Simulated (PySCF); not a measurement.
# aminodimethylborane (C2H8BN): NMR shifts and spin-spin couplings

Aim: predict the NMR shifts and spin-spin couplings of aminodimethylborane (C2H8BN) (`CB(C)N`).

Computed with PySCF 2.14.0, with density-fitted response routines of our own, on a single molecule in the gas phase. Atoms are numbered from 0 throughout.

**1. Starting geometry**

12 atoms, charge 0, multiplicity 1; geometry from: GFN2-xTB.

Bonds of the start (Å): C0–B1 1.59, B1–C2 1.59, B1–N3 1.38, C0–H4 1.09, C0–H5 1.09, C0–H6 1.09, C2–H7 1.09, C2–H8 1.09, C2–H9 1.09, N3–H10 1.01, N3–H11 1.01.

**2. NMR shieldings: PBE0/pcSseg-1**

Job settings and geometry (Å):

```
{"job": {"kind": "nmr", "xc": "PBE0", "basis": "pcSseg-1"}, "charge": 0, "multiplicity": 1}
C      1.457015    -0.342312     0.201134
B     -0.033181     0.186974     0.045985
C     -1.250115    -0.828897    -0.064961
N     -0.274281     1.549362    -0.008165
H      1.548884    -1.035360     1.034763
H      1.766443    -0.890393    -0.687082
H      2.179910     0.455769     0.356655
H     -1.248904    -1.544078     0.755013
H     -2.219688    -0.334895    -0.068323
H     -1.182185    -1.413815    -0.980721
H     -1.191645     1.950012    -0.113296
H      0.448946     2.246947     0.047100
```

With the program's defaults for keys left out, this is: GIAO PBE0/pcSseg-1 NMR shielding, non-relativistic, gas phase.

**Question.** This job is followed by: B3LYP/pcJ-1 indirect spin-spin coupling, non-relativistic, gas phase. What will the session give for the following? ¹³C shifts against TMS (PBE0/pcSseg-1, means over atoms taken as alike); ¹H shifts against TMS (PBE0/pcSseg-1, means over atoms taken as alike); ¹¹B shifts against BF3·OEt2 (PBE0/pcSseg-1); ¹⁵N shifts against NH3 (PBE0/pcSseg-1); largest coupling of the table (B3LYP/pcJ-1).

**Answer**, as computed:

| quantity | value |
| --- | --- |
| ¹³C shifts against TMS (PBE0/pcSseg-1, means over atoms taken as alike) | 6.1 ppm |
| ¹H shifts against TMS (PBE0/pcSseg-1, means over atoms taken as alike) | 3.79, 0.25 ppm |
| ¹¹B shifts against BF3·OEt2 (PBE0/pcSseg-1) | 43.5 ppm |
| ¹⁵N shifts against NH3 (PBE0/pcSseg-1) | 110.5 ppm |
| measured, and computed on the same scale | B1 δ 47.1, 43.5 ppm |
| largest coupling of the table (B3LYP/pcJ-1) | ¹J(C,H) C0–H4, 122.0 Hz |

In words: At PBE0/pcSseg-1: Shielding is most anisotropic at N3 (span 132 ppm, paramagnetic term -159 ppm). The one measured ¹¹B shift is missed by -3.6 ppm (computed less measured, unscaled). Vibration, temperature and solvent are missing from the calculation, and it holds one conformer, so part of the miss against the measured shifts is not the functional's. In the run at B3LYP/pcJ-1, the largest coupling of the table is C0–H4 (mean over like pairs), 122.0 Hz, of which the Fermi-contact term gives 119.6 Hz. The one measured coupling, C0–B1, differs from the computed size by 3.5 Hz; vibrational averaging and surroundings are not included.

**Sources of the measured values.**

From B. Wrackmeyer, Z. Naturforsch. B 2015, for a solution: ¹¹B shift of B1 in C6D6 against BF3.OEt2 47.1 ppm.

Wall time of the runs with 12 atoms in the input: PBE0/pcSseg-1 NMR shielding, 6.8 s; B3LYP/pcJ-1 indirect spin-spin coupling, 14 s. They ran on one thread (processor not recorded). This isn't a like-for-like benchmark.
